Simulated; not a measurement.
# CH₄FSeSi radical: one molecule under many settings

How do the results and run time of CH₄FSeSi radical respond when the settings are drawn wide?

Method: the settings change from run to run; program: unnamed code, Gaussian basis.

**1. The geometry**

An earlier PBE0-D4 in a triple-zeta def2 set relaxation fixed the geometry.

SMILES `C[Se][SiH]F`, 8 atoms, charge 0, spin multiplicity 2.

Atoms are counted from 1 here; the program's logs count them from 0.

Bond lengths: C1–Se2 1.959 Å, C1–H5 1.087 Å, C1–H6 1.087 Å, C1–H7 1.088 Å, Se2–Si3 2.251 Å, Si3–F4 1.608 Å, Si3–H8 1.492 Å. Angles: Se2–C1–H5 110.0°, Se2–C1–H6 110.0°, Se2–C1–H7 106.1°, H5–C1–H6 110.9°, H5–C1–H7 109.8°, H6–C1–H7 109.9°, C1–Se2–Si3 98.3°, Se2–Si3–F4 112.6°, Se2–Si3–H8 105.9°, F4–Si3–H8 107.7°.

**2. PBE0-DH/def2-SVP**

Options: high accuracy, the search for lower states set to full.

Input file in.yaml:

```yaml
crystal:
  periodic: [false, false, false]
  atoms:
    - {symbol: C, position_ang: [-0.378251, 1.293029, -0.497035]}
    - {symbol: Se, position_ang: [0.758371, 0.532553, 0.906302]}
    - {symbol: Si, position_ang: [0.102011, -1.613016, 0.727632]}
    - {symbol: F, position_ang: [0.440628, -2.244624, -0.712083]}
    - {symbol: H, position_ang: [-0.152046, 0.827214, -1.453008]}
    - {symbol: H, position_ang: [-1.426252, 1.160764, -0.238647]}
    - {symbol: H, position_ang: [-0.138572, 2.353947, -0.538048]}
    - {symbol: H, position_ang: [0.886310, -2.367068, 1.748987]}
basis:
  gaussian: {orbitals: def2-SVP}
magnetization: {spin_polarized: true, initial_magnetization: 1}
hamiltonian: {xc: {name: PBE0-DH}}
accuracy: high
scf: {lower_state_search: full}
```

The run is started by

```sh
$ dft run in.yaml --threads 2 --pin off --events-out ev --progress --plain --max-ram 20480MiB --backend cpu
```

The log of the run:

```text
Functional definition: PBE0-DH
  name "PBE0-DH"
  cite "Brémond & Adamo, J. Chem. Phys. 135, 024106 (2011) doi:10.1063/1.3604569"
  cite "Perdew, Burke & Ernzerhof, Phys. Rev. Lett. 77, 3865 (1996) doi:10.1103/PhysRevLett.77.3865"
  parameter a = 1/2
  parameter c = 1/8
  exchange = (1 - a)*pbe_x + a*exact_x
  correlation = (1 - c)*pbe_c + c*(mp2_os + mp2_ss)
2057 factors; integrals over basis functions are off by at most 5.6e-9 eV
mean field evaluation 1: about -77009.6765 eV, gradient 2.5e1 eV
mean field evaluation 2: about -77009.7213 eV, gradient 2.5e1 eV
mean field evaluation 4: about -77012.4138 eV, gradient 2.3e0 eV
mean field evaluation 8: about -77012.4512 eV, gradient 9.6e-2 eV
mean field evaluation 16: about -77012.4515 eV, gradient 2.2e-4 eV
mean field evaluation 32: about -76964.6877 eV, gradient 1.5e2 eV
mean field evaluation 64: about -77012.4515 eV, gradient 1.1e-7 eV
mean field evaluation 96: about -77012.4515 eV, gradient 1.4e-7 eV
mean field evaluation 128: about -77012.4515 eV, gradient 6.9e-8 eV
mean field -77012.45147778 eV, -2830.1553908941 hartree, gradient 2.9e-8 eV, S^2 0.753994; 3 other end points of the search recorded, 0 dependent functions left out
16 core orbitals not correlated: weight in the atoms' cores, before any rotation towards them, 1.000 or more for the frozen orbitals, at most 0.000 for the correlated occupied ones
reference -77012.45147938 eV, -2830.1553909527 hartree; 18, 17 occupied and 64, 65 virtual orbitals, 2057 factors
second order -21.42183232 eV of doubles, -0.00000000 eV of singles
Total energy: -77015.12920842 eV, -2830.2537956799 hartree
```

It took 29 s on 2 threads, shared host.

⟨S²⟩ 0.754.

**3. RPBE/6-31G***

Options: restricted open-shell orbitals, atoms shaken by 0.03 Å.

Input file in.yaml:

```yaml
crystal:
  periodic: [false, false, false]
  atoms:
    - {symbol: C, position_ang: [-0.369623, 1.322927, -0.557930]}
    - {symbol: Se, position_ang: [0.722587, 0.555792, 0.924397]}
    - {symbol: Si, position_ang: [0.131252, -1.585410, 0.749383]}
    - {symbol: F, position_ang: [0.419582, -2.271074, -0.640360]}
    - {symbol: H, position_ang: [-0.091758, 0.863038, -1.485385]}
    - {symbol: H, position_ang: [-1.415175, 1.175846, -0.222058]}
    - {symbol: H, position_ang: [-0.104127, 2.337582, -0.551323]}
    - {symbol: H, position_ang: [0.867304, -2.387915, 1.755481]}
basis:
  gaussian: {orbitals: "6-31G*"}
magnetization: {spin_polarized: false, initial_magnetization: 1}
hamiltonian: {xc: {name: RPBE}}
output: {forces: true}
```

Launched as before.

The log of the run:

```text
Functional definition: RPBE
  name "RPBE"
  cite "Hammer, Hansen & Nørskov, Phys. Rev. B 59, 7413 (1999) doi:10.1103/PhysRevB.59.7413"
  cite "Perdew, Burke & Ernzerhof, Phys. Rev. Lett. 77, 3865 (1996) doi:10.1103/PhysRevLett.77.3865"
  parameter kappa = 0.804
  parameter beta = 0.06672455060314922
  exchange = rpbe_x(kappa = kappa, mu = beta*pi^2/3)
  correlation = pbe_c(beta = beta)
1045 factors; their error is unknown
mean field evaluation 1: about -77028.7973 eV, gradient 4.9e1 eV
mean field evaluation 2: about -77015.9384 eV, gradient 9.0e1 eV
mean field evaluation 4: about -77033.8491 eV, gradient 5.4e0 eV
mean field evaluation 8: about -77033.9248 eV, gradient 2.3e-1 eV
mean field evaluation 16: about -77033.8356 eV, gradient 1.6e-4 eV
mean field -77033.83556640 eV, -2830.9412416559 hartree, gradient 4.7e-6 eV, S^2 0.750000; 0 other end points of the search recorded, 0 dependent functions left out
the calculation of the forces begins
reference -77033.83559909 eV, -2830.9412428573 hartree; 34, 33 occupied and 58, 59 virtual orbitals, 1045 factors
Total energy: -77033.83559909 eV, -2830.9412428573 hartree
Atom 0 at    -0.369623     1.322927    -0.557930 Å, force    -0.835906    -1.406507     1.314414 eV/Å
Atom 1 at     0.722587     0.555792     0.924397 Å, force     0.806944     0.648607     0.369365 eV/Å
Atom 2 at     0.131252    -1.585410     0.749383 Å, force    -1.243727     0.231180     1.626052 eV/Å
Atom 3 at     0.419582    -2.271074    -0.640360 Å, force     0.499687    -0.992074    -2.293533 eV/Å
Atom 4 at    -0.091758     0.863038    -1.485385 Å, force    -0.069363    -0.467011    -0.801808 eV/Å
Atom 5 at    -1.415175     1.175846    -0.222058 Å, force     0.167627     0.113703    -0.638864 eV/Å
Atom 6 at    -0.104127     2.337582    -0.551323 Å, force     0.328187     1.906209    -0.077868 eV/Å
Atom 7 at     0.867304    -2.387915     1.755481 Å, force     0.346551    -0.034108     0.502242 eV/Å
Dipole moment:    -0.177650     0.232842    -0.105925 e Å
```

Wall time 2.4 s (2 threads, shared host).

Largest force 2.548 eV/Å, dipole 1.50 D.

**4. PBEsol/6-31G**

Options: atoms shaken by 0.15 Å.

Input file in.yaml:

```yaml
crystal:
  periodic: [false, false, false]
  atoms:
    - {symbol: C, position_ang: [0.068774, 1.126317, -0.300900]}
    - {symbol: Se, position_ang: [0.813380, 0.796494, 0.891302]}
    - {symbol: Si, position_ang: [0.063423, -1.555570, 0.762427]}
    - {symbol: F, position_ang: [0.747100, -2.430763, -0.658090]}
    - {symbol: H, position_ang: [0.019093, 0.997244, -1.327250]}
    - {symbol: H, position_ang: [-1.387927, 1.105984, -0.167261]}
    - {symbol: H, position_ang: [-0.088365, 2.369931, -0.613820]}
    - {symbol: H, position_ang: [0.986349, -2.201257, 1.872333]}
basis:
  gaussian: {orbitals: 6-31G}
magnetization: {spin_polarized: true, initial_magnetization: 1}
hamiltonian: {xc: {name: PBEsol}}
output: {forces: true}
```

The command is unchanged.

The log of the run:

```text
Functional definition: PBEsol
  name "PBEsol"
  cite "Perdew et al., Phys. Rev. Lett. 100, 136406 (2008) doi:10.1103/PhysRevLett.100.136406"
  cite "Perdew, Burke & Ernzerhof, Phys. Rev. Lett. 77, 3865 (1996) doi:10.1103/PhysRevLett.77.3865"
  parent pbesol
  exchange = pbesol_x
  correlation = pbesol_c
723 factors; integrals over basis functions are off by at most 2.7e-4 eV
mean field evaluation 1: about -76930.9937 eV, gradient 4.0e1 eV
mean field evaluation 2: about -76885.3863 eV, gradient 1.1e2 eV
mean field evaluation 4: about -76936.7862 eV, gradient 1.2e1 eV
mean field evaluation 8: about -76938.1249 eV, gradient 3.1e-1 eV
mean field evaluation 16: about -76938.1181 eV, gradient 8.4e-4 eV
mean field evaluation 32: about -76936.7188 eV, gradient 2.1e0 eV
mean field -76938.11805703 eV, -2827.4236880664 hartree, gradient 1.6e-5 eV, S^2 0.753607; 4 other end points of the search recorded, 0 dependent functions left out
the calculation of the forces begins
reference -76938.11808973 eV, -2827.4236892681 hartree; 34, 33 occupied and 34, 35 virtual orbitals, 723 factors
Total energy: -76938.11808973 eV, -2827.4236892681 hartree
Atom 0 at     0.068774     1.126317    -0.300900 Å, force   -19.521619    12.577863   -21.864574 eV/Å
Atom 1 at     0.813380     0.796494     0.891302 Å, force    14.411341    -8.099632    22.443298 eV/Å
Atom 2 at     0.063423    -1.555570     0.762427 Å, force     1.887486    -1.090417    -0.032018 eV/Å
Atom 3 at     0.747100    -2.430763    -0.658090 Å, force    -0.768741     0.829711     0.897381 eV/Å
Atom 4 at     0.019093     0.997244    -1.327250 Å, force     0.930554    -2.316642    -2.310635 eV/Å
Atom 5 at    -1.387927     1.105984    -0.167261 Å, force     2.929062     0.058444    -0.454763 eV/Å
Atom 6 at    -0.088365     2.369931    -0.613820 Å, force     0.575071    -2.009499     1.445771 eV/Å
Atom 7 at     0.986349    -2.201257     1.872333 Å, force    -0.443153     0.050173    -0.124460 eV/Å
Dipole moment:    -0.259716     0.452395     0.043647 e Å
```

It took 2.9 s on 2 threads, shared host.

Largest force 31.896 eV/Å, dipole 2.51 D, ⟨S²⟩ 0.754.

**5. wB97X/aug-pcseg-2**

Set apart from the defaults: restricted open-shell orbitals, coordinates scaled by 1.12.

Input file in.yaml:

```yaml
crystal:
  periodic: [false, false, false]
  atoms:
    - {symbol: C, position_ang: [-0.423641, 1.448193, -0.556679]}
    - {symbol: Se, position_ang: [0.849375, 0.596459, 1.015059]}
    - {symbol: Si, position_ang: [0.114252, -1.806578, 0.814948]}
    - {symbol: F, position_ang: [0.493504, -2.513979, -0.797533]}
    - {symbol: H, position_ang: [-0.170292, 0.926479, -1.627369]}
    - {symbol: H, position_ang: [-1.597402, 1.300056, -0.267285]}
    - {symbol: H, position_ang: [-0.155200, 2.636421, -0.602614]}
    - {symbol: H, position_ang: [0.992667, -2.651116, 1.958865]}
basis:
  gaussian: {orbitals: aug-pcseg-2}
magnetization: {spin_polarized: false, initial_magnetization: 1}
hamiltonian: {xc: {name: wB97X}}
output: {forces: true}
```

The command is unchanged.

The log of the run:

```text
Functional definition: wB97X
  name "wB97X"
  cite "Chai & Head-Gordon, J. Chem. Phys. 128, 084106 (2008) doi:10.1063/1.2834918"
  cite "Becke, J. Chem. Phys. 107, 8554 (1997) doi:10.1063/1.475007"
  parameter omega = 0.3/bohr
  parameter cx = 0.157706
  parameter cx1 = 0.726479
  parameter cx2 = 1.04760
  parameter cx3 = -5.70635
  parameter cx4 = 13.2794
  parameter css1 = -4.33879
  parameter css2 = 18.2308
  parameter css3 = -31.7430
  parameter css4 = 17.2901
  parameter cos1 = 2.37031
  parameter cos2 = -11.3995
  parameter cos3 = 6.58405
  parameter cos4 = -3.78132
  # The coefficients of nought are those of the uniform gas.
  exchange = spin_sum(e_x_unif_sr(omega)*poly(b97_u_x, 1 - cx, cx1, cx2, cx3, cx4)) + cx*exact_x_sr(omega)
      + exact_x_lr(omega)
  correlation = spin_sum(e_c_pw_same_spin*poly(b97_u_same, 1, css1, css2, css3, css4))
      + integral(e_c_pw_opposite_spin*poly(b97_u_opposite, 1, cos1, cos2, cos3, cos4))
1438 factors; their error is unknown
531 factors; integrals over basis functions are off by at most 2.9e-5 eV
mean field evaluation 1: about -77044.4001 eV, gradient 4.2e1 eV
mean field evaluation 2: about -77041.5552 eV, gradient 6.2e1 eV
mean field evaluation 4: about -77048.0592 eV, gradient 2.4e0 eV
mean field evaluation 8: about -77048.0894 eV, gradient 1.3e-1 eV
mean field evaluation 16: about -77048.3355 eV, gradient 1.1e-3 eV
mean field -77048.33551913 eV, -2831.4741050904 hartree, gradient 6.1e-5 eV, S^2 0.750000; 0 other end points of the search recorded, 0 dependent functions left out
the calculation of the forces begins
reference -77048.33546362 eV, -2831.4741030504 hartree; 34, 33 occupied and 259, 260 virtual orbitals, 1438 factors
Total energy: -77048.33546362 eV, -2831.4741030504 hartree
Atom 0 at    -0.423641     1.448193    -0.556679 Å, force    -0.435726     0.409879    -0.598494 eV/Å
Atom 1 at     0.849375     0.596459     1.015059 Å, force    -2.128415    -1.079162    -2.095981 eV/Å
Atom 2 at     0.114252    -1.806578     0.814948 Å, force     2.319202    -0.290400    -1.549779 eV/Å
Atom 3 at     0.493504    -2.513979    -0.797533 Å, force    -0.665620     1.459001     3.300911 eV/Å
Atom 4 at    -0.170292     0.926479    -1.627369 Å, force    -0.603628     1.323907     2.974475 eV/Å
Atom 5 at    -1.597402     1.300056    -0.267285 Å, force     3.223518     0.341062    -0.683401 eV/Å
Atom 6 at    -0.155200     2.636421    -0.602614 Å, force    -0.636082    -3.227661     0.233332 eV/Å
Atom 7 at     0.992667    -2.651116     1.958865 Å, force    -1.073249     1.063375    -1.581062 eV/Å
Dipole moment:    -0.277960     0.245914     0.142750 e Å
```

Wall time 41 s (2 threads, shared host); peak memory 1.6 GiB.

Largest force 3.670 eV/Å, dipole 1.91 D.

**6. wB97/cc-pVDZ**

Input file in.yaml:

```yaml
crystal:
  periodic: [false, false, false]
  atoms:
    - {symbol: C, position_ang: [-0.378251, 1.293029, -0.497035]}
    - {symbol: Se, position_ang: [0.758371, 0.532553, 0.906302]}
    - {symbol: Si, position_ang: [0.102011, -1.613016, 0.727632]}
    - {symbol: F, position_ang: [0.440628, -2.244624, -0.712083]}
    - {symbol: H, position_ang: [-0.152046, 0.827214, -1.453008]}
    - {symbol: H, position_ang: [-1.426252, 1.160764, -0.238647]}
    - {symbol: H, position_ang: [-0.138572, 2.353947, -0.538048]}
    - {symbol: H, position_ang: [0.886310, -2.367068, 1.748987]}
basis:
  gaussian: {orbitals: cc-pVDZ}
magnetization: {spin_polarized: true, initial_magnetization: 1}
hamiltonian: {xc: {name: wB97}}
```

Same command.

The log of the run:

```text
Functional definition: wB97
  name "wB97"
  cite "Chai & Head-Gordon, J. Chem. Phys. 128, 084106 (2008) doi:10.1063/1.2834918"
  cite "Becke, J. Chem. Phys. 107, 8554 (1997) doi:10.1063/1.475007"
  parameter omega = 0.4/bohr
  parameter cx1 = 1.13116
  parameter cx2 = -2.74915
  parameter cx3 = 12.0900
  parameter cx4 = -5.71642
  parameter css1 = -2.55352
  parameter css2 = 11.8926
  parameter css3 = -26.9452
  parameter css4 = 17.0927
  parameter cos1 = 3.99051
  parameter cos2 = -17.0066
  parameter cos3 = 1.07292
  parameter cos4 = 8.88211
  # The coefficients of nought are those of the uniform gas.
  exchange = spin_sum(e_x_unif_sr(omega)*poly(b97_u_x, 1, cx1, cx2, cx3, cx4)) + exact_x_lr(omega)
  correlation = spin_sum(e_c_pw_same_spin*poly(b97_u_same, 1, css1, css2, css3, css4))
      + integral(e_c_pw_opposite_spin*poly(b97_u_opposite, 1, cos1, cos2, cos3, cos4))
1170 factors; their error is unknown
340 factors; integrals over basis functions are off by at most 2.0e-5 eV
mean field evaluation 1: about -77047.0081 eV, gradient 2.3e1 eV
mean field evaluation 2: about -77047.3446 eV, gradient 2.5e1 eV
mean field evaluation 4: about -77049.3380 eV, gradient 1.1e0 eV
mean field evaluation 8: about -77049.3521 eV, gradient 5.0e-2 eV
mean field evaluation 16: about -77049.3197 eV, gradient 1.8e-4 eV
mean field -77049.31971745 eV, -2831.5102737116 hartree, gradient 3.6e-5 eV, S^2 0.754504; 0 other end points of the search recorded, 0 dependent functions left out
reference -77049.31970983 eV, -2831.5102734318 hartree; 34, 33 occupied and 59, 60 virtual orbitals, 1170 factors
Total energy: -77049.31970983 eV, -2831.5102734318 hartree
```

It took 7.5 s on 2 threads, shared host.

⟨S²⟩ 0.755.

**7. HF/pcseg-2**

Options: atoms shaken by 0.03 Å, a grid of angular degree 23.

Input file in.yaml:

```yaml
crystal:
  periodic: [false, false, false]
  atoms:
    - {symbol: C, position_ang: [-0.368493, 1.341402, -0.515526]}
    - {symbol: Se, position_ang: [0.727268, 0.514798, 0.905555]}
    - {symbol: Si, position_ang: [0.075807, -1.636577, 0.738476]}
    - {symbol: F, position_ang: [0.390897, -2.258294, -0.703847]}
    - {symbol: H, position_ang: [-0.120056, 0.863257, -1.419746]}
    - {symbol: H, position_ang: [-1.418763, 1.152028, -0.261336]}
    - {symbol: H, position_ang: [-0.159423, 2.317852, -0.543390]}
    - {symbol: H, position_ang: [0.873163, -2.399161, 1.768552]}
basis:
  gaussian: {orbitals: pcseg-2, final_grid: {core_spheres: 8, valence_spheres: 7, degree: 23}}
magnetization: {spin_polarized: true, initial_magnetization: 1}
hamiltonian: {xc: {name: HF}}
```

Same command.

The log of the run:

```text
Functional definition: HF
  name "HF"
  cite "Fock, Z. Phys. 61, 126 (1930) doi:10.1007/BF01340294"
  parent pbe
  exchange = exact_x
  correlation = 0
1444 factors; their error is unknown
mean field evaluation 1: about -76963.8990 eV, gradient 2.4e1 eV
mean field evaluation 2: about -76966.1762 eV, gradient 1.5e1 eV
mean field evaluation 4: about -76967.0481 eV, gradient 9.4e-1 eV
mean field evaluation 8: about -76967.0700 eV, gradient 1.0e-1 eV
mean field evaluation 16: about -76968.3700 eV, gradient 2.8e-3 eV
mean field -76968.36999511 eV, -2828.5354262851 hartree, gradient 1.8e-5 eV, S^2 0.758206; 0 other end points of the search recorded, 0 dependent functions left out
reference -76968.36999511 eV, -2828.5354262851 hartree; 34, 33 occupied and 159, 160 virtual orbitals, 1444 factors
Total energy: -76968.36999511 eV, -2828.5354262851 hartree
```

Wall time 5.5 s (2 threads, shared host).

⟨S²⟩ 0.758.

**8. CAM-B3LYP/6-31G**

This run has a grid of angular degree 47, high accuracy, the search for lower states set to light.

Input file in.yaml:

```yaml
crystal:
  periodic: [false, false, false]
  atoms:
    - {symbol: C, position_ang: [-0.378251, 1.293029, -0.497035]}
    - {symbol: Se, position_ang: [0.758371, 0.532553, 0.906302]}
    - {symbol: Si, position_ang: [0.102011, -1.613016, 0.727632]}
    - {symbol: F, position_ang: [0.440628, -2.244624, -0.712083]}
    - {symbol: H, position_ang: [-0.152046, 0.827214, -1.453008]}
    - {symbol: H, position_ang: [-1.426252, 1.160764, -0.238647]}
    - {symbol: H, position_ang: [-0.138572, 2.353947, -0.538048]}
    - {symbol: H, position_ang: [0.886310, -2.367068, 1.748987]}
basis:
  gaussian: {orbitals: 6-31G, final_grid: {core_spheres: 20, valence_spheres: 16, degree: 47}}
magnetization: {spin_polarized: true, initial_magnetization: 1}
hamiltonian: {xc: {name: CAM-B3LYP}}
accuracy: high
scf: {lower_state_search: light}
output: {forces: true}
```

The command is unchanged.

The log of the run:

```text
Functional definition: CAM-B3LYP
  name "CAM-B3LYP"
  cite "Yanai, Tew & Handy, Chem. Phys. Lett. 393, 51 (2004) doi:10.1016/j.cplett.2004.06.011"
  cite "Iikura, Tsuneda, Yanai & Hirao, J. Chem. Phys. 115, 3540 (2001) doi:10.1063/1.1383587"
  cite "Becke, Phys. Rev. A 38, 3098 (1988) doi:10.1103/PhysRevA.38.3098"
  cite "Lee, Yang & Parr, Phys. Rev. B 37, 785 (1988) doi:10.1103/PhysRevB.37.785"
  cite "Vosko, Wilk & Nusair, Can. J. Phys. 58, 1200 (1980) doi:10.1139/p80-159"
  parameter alpha = 0.19
  parameter beta = 0.46
  parameter omega = 0.33/bohr
  parameter ac = 0.81
  # Exact exchange under (alpha + beta erf(omega r))/r, Becke's under what is left of 1/r.
  exchange = (1 - alpha - beta)*b88_x + beta*b88_x_sr(omega) + alpha*exact_x + beta*exact_x_lr(omega)
  correlation = (1 - ac)*vwn5_c + ac*lyp_c
1443 factors; integrals over basis functions are off by at most 1.4e-8 eV
370 factors; integrals over basis functions are off by at most 2.1e-9 eV
mean field evaluation 1: about -77033.5871 eV, gradient 2.7e1 eV
mean field evaluation 2: about -77032.4653 eV, gradient 3.4e1 eV
mean field evaluation 4: about -77036.3829 eV, gradient 1.1e0 eV
mean field evaluation 8: about -77036.5134 eV, gradient 8.5e-2 eV
mean field evaluation 16: about -77036.5137 eV, gradient 6.0e-4 eV
mean field evaluation 32: about -77036.5137 eV, gradient 2.5e-8 eV
mean field -77036.51371819 eV, -2831.0396619191 hartree, gradient 2.5e-8 eV, S^2 0.752691; 0 other end points of the search recorded, 0 dependent functions left out
the calculation of the forces begins
reference -77036.51373650 eV, -2831.0396625919 hartree; 34, 33 occupied and 34, 35 virtual orbitals, 1443 factors
Total energy: -77036.51373650 eV, -2831.0396625919 hartree
Atom 0 at    -0.378251     1.293029    -0.497035 Å, force    -0.178043     0.248601    -0.273308 eV/Å
Atom 1 at     0.758371     0.532553     0.906302 Å, force     0.605089     0.741932     0.504259 eV/Å
Atom 2 at     0.102011    -1.613016     0.727632 Å, force    -1.070456     0.377216     2.763065 eV/Å
Atom 3 at     0.440628    -2.244624    -0.712083 Å, force     0.676678    -1.322154    -3.015535 eV/Å
Atom 4 at    -0.152046     0.827214    -1.453008 Å, force    -0.051379     0.024401    -0.056631 eV/Å
Atom 5 at    -1.426252     1.160764    -0.238647 Å, force    -0.052057     0.043861    -0.063609 eV/Å
Atom 6 at    -0.138572     2.353947    -0.538048 Å, force    -0.060804     0.013293    -0.059615 eV/Å
Atom 7 at     0.886310    -2.367068     1.748987 Å, force     0.130972    -0.127150     0.201372 eV/Å
Dipole moment:    -0.284545     0.201276     0.068350 e Å
```

It took 8.5 s on 2 threads, shared host.

Largest force 3.361 eV/Å, dipole 1.71 D, ⟨S²⟩ 0.753.

[end of part 1 of 2]
